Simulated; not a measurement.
# The series with 44 electrons, Ru to Hs⁶⁴⁺

One table from this session's results is given with a row withheld; the runs are named, their logs left out.

Method: scalar-relativistic Kohn-Sham, r2SCAN, spin-polarised, spherical densities, finite nucleus; open shells are filled with parallel spins first. Code: a radial shooting solver on a logarithmic mesh, Libxc functionals.

**The system**

| Property | Result |
| --- | --- |
| electrons | 44 |
| ions | Ru, Te⁸⁺, Nd¹⁶⁺, Er²⁴⁺, Os³²⁺, Po⁴⁰⁺, U⁴⁸⁺, Fm⁵⁶⁺, Hs⁶⁴⁺ |
| configuration | NIST ground configuration of each |

Set-up of the first run:

Input:

```text
Z 44
configuration [Kr] 4d7 5s1
relativity scalar-relativistic
functional r2scan,r2scan
spin polarised
nucleus finite rms 4.4809 fm
c 137.035999084
```

Steps of the session up to this table: Ru, [Kr] 4d7 5s1; Te⁸⁺, [Kr] 4d8; Nd¹⁶⁺, [Kr] 4d8; Er²⁴⁺, [Kr] 4d8; Os³²⁺, [Kr] 4d8; Po⁴⁰⁺, [Kr] 4d8; U⁴⁸⁺, [Kr] 4d8; Fm⁵⁶⁺, [Kr] 4d8; Hs⁶⁴⁺, [Kr] 4d8.

One of the session's tables, all rows but one given; the rest of the session is left out.

| ion | E (hartree) | ε(4s down) (eV) | ε(4p up) (eV) | ε(4p down) (eV) | ε(4d up) (eV) |
| --- | --- | --- | --- | --- | --- |
| Ru | -4531.39370 | -76.968 | -48.739 | -46.130 | -6.282 |
| Te⁸⁺ | -6777.11102 | -287.48 | -238.27 | -235.28 | -160.59 |
| Nd¹⁶⁺ | -9538.0556 | -639.02 | -561.56 | -557.44 | -444.54 |
| Er²⁴⁺ | -12839.4674 | -1121.0 | -1004.7 | -999.53 | -843.37 |
| Os³²⁺ | -16716.4905 | -1739.2 | -1568.4 | -1562.2 | -1355.4 |
| Po⁴⁰⁺ | -21215.6159 | -2504.1 | -2255.5 | -2248.2 | -1980.7 |
| U⁴⁸⁺ | -26398.4029 | -3431.0 | -3070.0 | -3061.7 | -2720.2 |
| Fm⁵⁶⁺ | ? | ? | ? | ? | ? |
| Hs⁶⁴⁺ | -39193.7148 | -5867.3 | -5102.6 | -5092.1 | -4546.9 |

**Question.** Estimate the row for Fm⁵⁶⁺.

The run gave: E (hartree): -32351.4590; ε(4s down) (eV): -4541.6; ε(4p up) (eV): -4017.0; ε(4p down) (eV): -4007.6; ε(4d up) (eV): -3575.1. In the column «E (hartree)» it lies between Hs⁶⁴⁺ (-39193.7148) and U⁴⁸⁺ (-26398.4029).

Cost: 9 timed runs behind this took 0.14 to 0.19 s of wall time each (median 0.15 s), on one thread (processor not recorded).
